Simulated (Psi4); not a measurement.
**CSeO (carbonyl selenide) at B3LYP/6-31G(d) (spherical functions)**

What is the vertical ionisation energy of CSeO (carbonyl selenide) at B3LYP/6-31G* (spherical functions)? 

The results are computed with Psi4 1.11.

**What was measured.**

NIST CCCBDB quotes, for the gas: dipole moment 0.75 D.

The runs below are set against these values where they give the same quantity.

### Step 1. The system as given

CSeO has 3 atoms, charge 0, and is taken as a singlet. As SMILES, `O=C=[Se]`. Geometry: relaxed at PBE0-D4/def2-TZVP.

Bond lengths: O1–C2 1.149 Å, C2–Se3 1.707 Å. Angles: O1–C2–Se3 180.0°.

### Step 2. Energy and forces at B3LYP/6-31G(d) (spherical functions)

job.in reads:

```
memory 2200 mb

molecule system {
  0 1
  O     -1.54949983     1.88012632    -0.65482790
  C     -0.21565555     0.26168927    -0.09114149
  Se     1.76517428    -2.14179669     0.74596939
  units bohr
  symmetry c1
  no_reorient
  no_com
}

set basis 6-31G*
set puream true
set e_convergence 1e-09
set d_convergence 1e-08
set scf_type pk
set dft_radial_points 99
set dft_spherical_points 590

result, w = gradient('b3lyp', return_wfn=True)
oeprop(w, 'MULLIKEN_CHARGES', 'LOWDIN_CHARGES', 'DIPOLE')
```

Started as:

```
psi4 -i job.in -o job.out -n 1
```

job.out:

```text
[...]
  Running in c1 symmetry.
[...]
  Nuclear repulsion =  135.757233535080303
[...]
  Multiplicity = 1
[...]
  Nalpha       = 24
  Nbeta        = 24
[...]
    Number of basis functions: 60
[...]
   @RKS iter   1: -2513.93357885299429   -1.98521e+00   3.49766e-02 ADIIS/DIIS
[...]
   @RKS iter  11: -2514.62442583953271   -5.00222e-12   7.99621e-09 DIIS
[...]
    Orbital Energies [Eh]
    ---------------------
    Doubly Occupied:
       1A   -453.885925     2A    -58.114844     3A    -52.171213
       4A    -52.168378     5A    -52.168378     6A    -19.246424
       7A    -10.351706     8A     -7.857403     9A     -5.804631
      10A     -5.793088    11A     -5.793088    12A     -2.137873
      13A     -2.132909    14A     -2.132909    15A     -2.123595
      16A     -2.123595    17A     -1.155569    18A     -0.785362
      19A     -0.555932    20A     -0.479921    21A     -0.479921
      22A     -0.462622    23A     -0.282778    24A     -0.282778
[...]
  @RKS Final Energy: -2514.62442583953271
   => Energetics <=
    Nuclear Repulsion Energy =            135.7572335350803030
    One-Electron Energy =               -3766.4845102320755359
    Two-Electron Energy =                1197.4834759835771365
    DFT Exchange-Correlation Energy =     -81.3806251261143956
    Empirical Dispersion Energy =           0.0000000000000000
    VV10 Nonlocal Energy =                  0.0000000000000000
    Total Energy =                      -2514.6244258395327051
[...]
  -Total Gradient:
     Atom            X                  Y                   Z
    ------   -----------------  -----------------  -----------------
       1        0.018702632802    -0.022693475370     0.007903911020
       2       -0.011182591293     0.013569125128    -0.004725979367
       3       -0.007520036794     0.009124344931    -0.003177929776
[...]
 Multipole Moments:
 ------------------------------------------------------------------------------------
     Multipole            Electronic (a.u.)      Nuclear  (a.u.)        Total (a.u.)
 ------------------------------------------------------------------------------------
 L = 1.  Multiply by 2.5417464519 to convert [e a0] to [Debye]
 Dipole X            :        -46.2075478           46.3259936            0.1184458
 Dipole Y            :         56.0662240          -56.2099413           -0.1437173
 Dipole Z            :        -19.5274317           19.5774871            0.0500554
 Magnitude           :                                                    0.1928461
[...]
  Mulliken Charges: (a.u.)
   Center  Symbol    Alpha    Beta     Spin     Total
       1     O     4.11351  4.11351  0.00000 -0.22701
       2     C     2.82308  2.82308  0.00000  0.35383
       3    SE    17.06341 17.06341  0.00000 -0.12682
   Total alpha = 24.00000, Total beta = 24.00000, Total charge = -0.00000
  Lowdin Charges: (a.u.)
   Center  Symbol    Alpha    Beta     Spin     Total
       1     O     4.01523  4.01523  0.00000 -0.03046
       2     C     2.97780  2.97780  0.00000  0.04439
       3    SE    17.00696 17.00696  0.00000 -0.01393
[...]
```

Run time: 14 s. Hardware: 1 thread of AMD EPYC 7R43 (Zen 3), shared host; peak memory 0.46 GiB.

### Step 3. The doublet cation: the energy at UB3LYP/6-31G(d) (spherical functions)

cose.in reads:

```
memory 2.2 GB

molecule {
  1 2
  O     -0.819960     0.994920    -0.346520
  C     -0.114120     0.138480    -0.048230
  Se     0.934090    -1.133390     0.394750
  units angstrom
  symmetry c1
  no_reorient
  no_com
}

set {
  basis                6-31G*
  reference            uks
  puream               true
  e_convergence        1e-09
  d_convergence        1e-08
  scf_type             pk
  dft_radial_points    99
  dft_spherical_points 590
  maxiter              100
}

E, wfn = energy("b3lyp", return_wfn=True)
oeprop(wfn, "MULLIKEN_CHARGES", "LOWDIN_CHARGES", "MAYER_INDICES", title="B3LYP")
```

Started as:

```
psi4 -n 1 cose.in cose.out
```

cose.out (excerpt; [...] marks lines left out):

```text
[...]
  Running in c1 symmetry.
[...]
  Nuclear repulsion =  135.757233553286937
[...]
  Multiplicity = 2
[...]
  Nalpha       = 24
  Nbeta        = 23
[...]
    Number of basis functions: 60
[...]
   @UKS iter   1: -2513.67409508351648   -1.72573e+00   3.37103e-02 DIIS/ADIIS
[...]
   @UKS iter  14: -2514.23737922042437   -1.81899e-12   1.93292e-09 DIIS
[...]
   @S^2 Observed:                7.568739878E-01
[...]
  @UKS Final Energy: -2514.23737922042437
   => Energetics <=
    Nuclear Repulsion Energy =            135.7572335532869374
    One-Electron Energy =               -3751.5640110698468561
    Two-Electron Energy =                1182.6818491234525936
    DFT Exchange-Correlation Energy =     -81.1124508273169766
    Empirical Dispersion Energy =           0.0000000000000000
    VV10 Nonlocal Energy =                  0.0000000000000000
    Total Energy =                      -2514.2373792204243728
[...]
 Multipole Moments:
 ------------------------------------------------------------------------------------
     Multipole            Electronic (a.u.)      Nuclear  (a.u.)        Total (a.u.)
 ------------------------------------------------------------------------------------
 L = 1.  Multiply by 2.5417464519 to convert [e a0] to [Debye]
 Dipole X            :        -45.2881006           46.3259935            1.0378928
 Dipole Y            :         54.9506087          -56.2099414           -1.2593327
 Dipole Z            :        -19.1388716           19.5774871            0.4386155
 Magnitude           :                                                    1.6898295
[...]
  Mulliken Charges: (a.u.)
   Center  Symbol    Alpha    Beta     Spin     Total
       1     O     4.11418  3.91192  0.20226 -0.02611
       2     C     2.74143  2.80992 -0.06849  0.44865
       3    SE    17.14439 16.27815  0.86623  0.57746
   Total alpha = 24.00000, Total beta = 23.00000, Total charge =  1.00000
  Lowdin Charges: (a.u.)
   Center  Symbol    Alpha    Beta     Spin     Total
       1     O     4.00434  3.81522  0.18912  0.18044
       2     C     2.91512  2.94629 -0.03117  0.13860
       3    SE    17.08054 16.23850  0.84205  0.68096
[...]
```

Wall time 14 s (1 thread of AMD EPYC 7R43 (Zen 3), shared host); peak memory 0.46 GiB.

### Step 4. Outcome

At B3LYP/6-31G* (spherical functions):

| quantity | value |
| --- | --- |
| singlet CSeO: total energy | -2514.62443 Eh |
| singlet CSeO: dipole moment | 0.49 D |
| singlet CSeO: HOMO energy | -7.69 eV |
| singlet CSeO: LUMO energy | -1.01 eV |
| singlet CSeO: HOMO–LUMO gap | 6.69 eV |
| singlet CSeO: largest force on an atom | 1.566 eV/Å |
| doublet cation: total energy | -2514.23738 Eh |
| doublet cation: HOMO energy (highest over α and β) | -15.19 eV |
| doublet cation: LUMO energy (lowest over α and β) | -13.38 eV |
| doublet cation: ⟨S²⟩ | 0.757 |
| vertical ionisation energy (to the doublet cation) | 10.532 eV |

What this shows: The vertical ionisation energy comes to 10.53 eV (1016 kJ/mol). The largest force (singlet CSeO) is 1.57 eV/Å: the shape isn't a stationary point for this species at this level. The negative HOMO energy of the first species, 7.69 eV, lies 2.84 eV below that difference. At B3LYP/6-31G*: The measured dipole moment is 0.75 D (NIST CCCBDB); the computed value is 0.26 D (35 %) too low. Mulliken charges (doublet cation) run from -0.03 on O1 to +0.58 on Se3; they depend strongly on the basis.
